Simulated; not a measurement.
Mg3ZnC and its elements, a formation energy from the elements

Computed with the DFT code, driven from Python.

Input file `mg3znc_mg3znc.vasp`:
```text
Mg3ZnC
1.0
   4.40693100    0.00000000    0.00000000
   0.00000000    4.40693100    0.00000000
   0.00000000    0.00000000    4.40693100
Mg Zn C
3 1 1
Direct
   0.00000000    0.50000000    0.50000000
   0.50000000    0.50000000    0.00000000
   0.50000000    0.00000000    0.50000000
   0.00000000    0.00000000    0.00000000
   0.50000000    0.50000000    0.50000000
```

Input file `mg3znc_mg.cif`:
```cif
data_Mg
_cell_length_a 3.209300
_cell_length_b 3.209300
_cell_length_c 5.210300
_cell_angle_alpha 90.00000
_cell_angle_beta 90.00000
_cell_angle_gamma 120.00000
_symmetry_space_group_name_H-M 'P 1'
_symmetry_Int_Tables_number 1
loop_
_symmetry_equiv_pos_as_xyz
'x, y, z'
loop_
_atom_site_label
_atom_site_type_symbol
_atom_site_fract_x
_atom_site_fract_y
_atom_site_fract_z
Mg1 Mg    0.333333    0.666667    0.250000
Mg2 Mg    0.666667    0.333333    0.750000
```

Contents of `mg3znc_zn.extxyz`:
```text
2
Lattice="2.67 0.0 0.0 -1.335 2.31228783 0.0 0.0 0.0 4.966" Properties=species:S:1:pos:R:3 pbc="T T T"
Zn   -0.00000000    1.54152522    1.24150000
Zn    1.33500000    0.77076261    3.72450000
```

Input file `mg3znc_c.extxyz`:
```text
2
Lattice="1.22802871 0.70900271 3.34701145 -1.22802871 0.70900271 3.34701145 0.0 -1.41800541 3.34701145" Properties=species:S:1:pos:R:3 pbc="T T T"
C     0.00000000   -0.00000000    8.39430472
C    -0.00000000    0.00000000    1.64672963
```

Typed at the interpreter:
```pycon
>>> from collections import Counter
>>> import dft
>>> from ase.io import read
>>> import numpy as np
>>> def solve(name, crystal):
...     calc = (
...         crystal.calculation()
...         .functional("pbesol")
...         .basis(520)
...         .kpoints(spacing=0.16)
...         .occupations("fermi_dirac", width=0.05)
...         .stress()
...     )
...     calc = calc.relax(force_tolerance=0.02, cell=True)
...     return calc.run(threads=1)
...
>>> def counts(outcome):
...     return Counter(site.symbol for site in outcome.lattice.sites)
...
>>> def formation_energy(outcome, mu):
...     n = counts(outcome)
...     return (outcome.report["energy_sigma0_ev"] - sum(k * mu[element] for element, k in n.items())) / sum(n.values())
...
>>> def volume_per_atom(outcome):
...     return abs(np.linalg.det(outcome.lattice.cell_ang)) / len(outcome.lattice.sites)
...
>>> phases = {}
>>> atoms = read("mg3znc_mg3znc.vasp", format="vasp")
>>> mg3znc = dft.Crystal.from_ase(atoms)
>>> phases["Mg3ZnC"] = mg3znc
>>> atoms = read("mg3znc_mg.cif")
>>> mg = dft.Crystal.from_ase(atoms)
>>> phases["Mg"] = mg
>>> zn = dft.Crystal.from_extxyz("mg3znc_zn.extxyz")
>>> phases["Zn"] = zn
>>> c = dft.Crystal.from_extxyz("mg3znc_c.extxyz")
>>> phases["C"] = c
>>> done = {}
>>> for name, crystal in phases.items():
...     done[name] = solve(name, crystal)
...     print(f"{name}: {done[name].report['energy_sigma0_ev']:.4f} eV, {len(done[name].lattice.sites)} atoms")
...
Mg3ZnC: -9262.7755 eV, 5 atoms
DeckWarning: the atoms were moved onto the symmetric positions of the space group found under crystal.symmetry.tolerance 1.0e-5 (fractional; no operation is sought that the atoms, as they stand in a round, miss by more than twice it, and no atom is moved by [...]
Mg: -3824.1023 eV, 2 atoms
Zn: -6561.8107 eV, 2 atoms
C: -493.3881 eV, 2 atoms
>>> references = {"Mg": "Mg", "Zn": "Zn", "C": "C"}
>>> mu = {element: done[name].report["energy_sigma0_ev"] / len(done[name].lattice.sites) for element, name in references.items()}
>>> target = done["Mg3ZnC"]
>>> heat = formation_energy(target, mu)
>>> rows = [(name, len(o.lattice.sites), volume_per_atom(o), formation_energy(o, mu)) for name, o in done.items()]
>>> print("     phase       atoms  V (A^3/atom)  E_form (eV/atom)")
     phase       atoms  V (A^3/atom)  E_form (eV/atom)
>>> for row in rows:
...     print(f"{str(row[0]):>10}  {row[1]:10d}  {row[2]:12.3f}  {row[3]:16.4f}")
...
    Mg3ZnC           5        16.610            0.1955
        Mg           2        22.488            0.0000
        Zn           2        14.016            0.0000
         C           2         9.583            0.0000
```

Caveats:
- Absolute energies stand on the zero of these potentials, so only differences at equal settings mean something.
- The cells come from databases of deposited and of computed structures, and not all need be stable phases.
- Warnings are shown shortened and without file and line.
- The compound is the structure given, not necessarily its lowest; energies are at zero temperature, with no correction for gases. A semilocal functional's error on such energies is often 0.05 to 0.1 eV an atom, and 0.1 to 0.3 eV against gases such as O2 or F2.
- Finished in 2.9 min on 1 thread of Arm Neoverse V1, with other jobs on the host, peak memory 0.62 GiB.
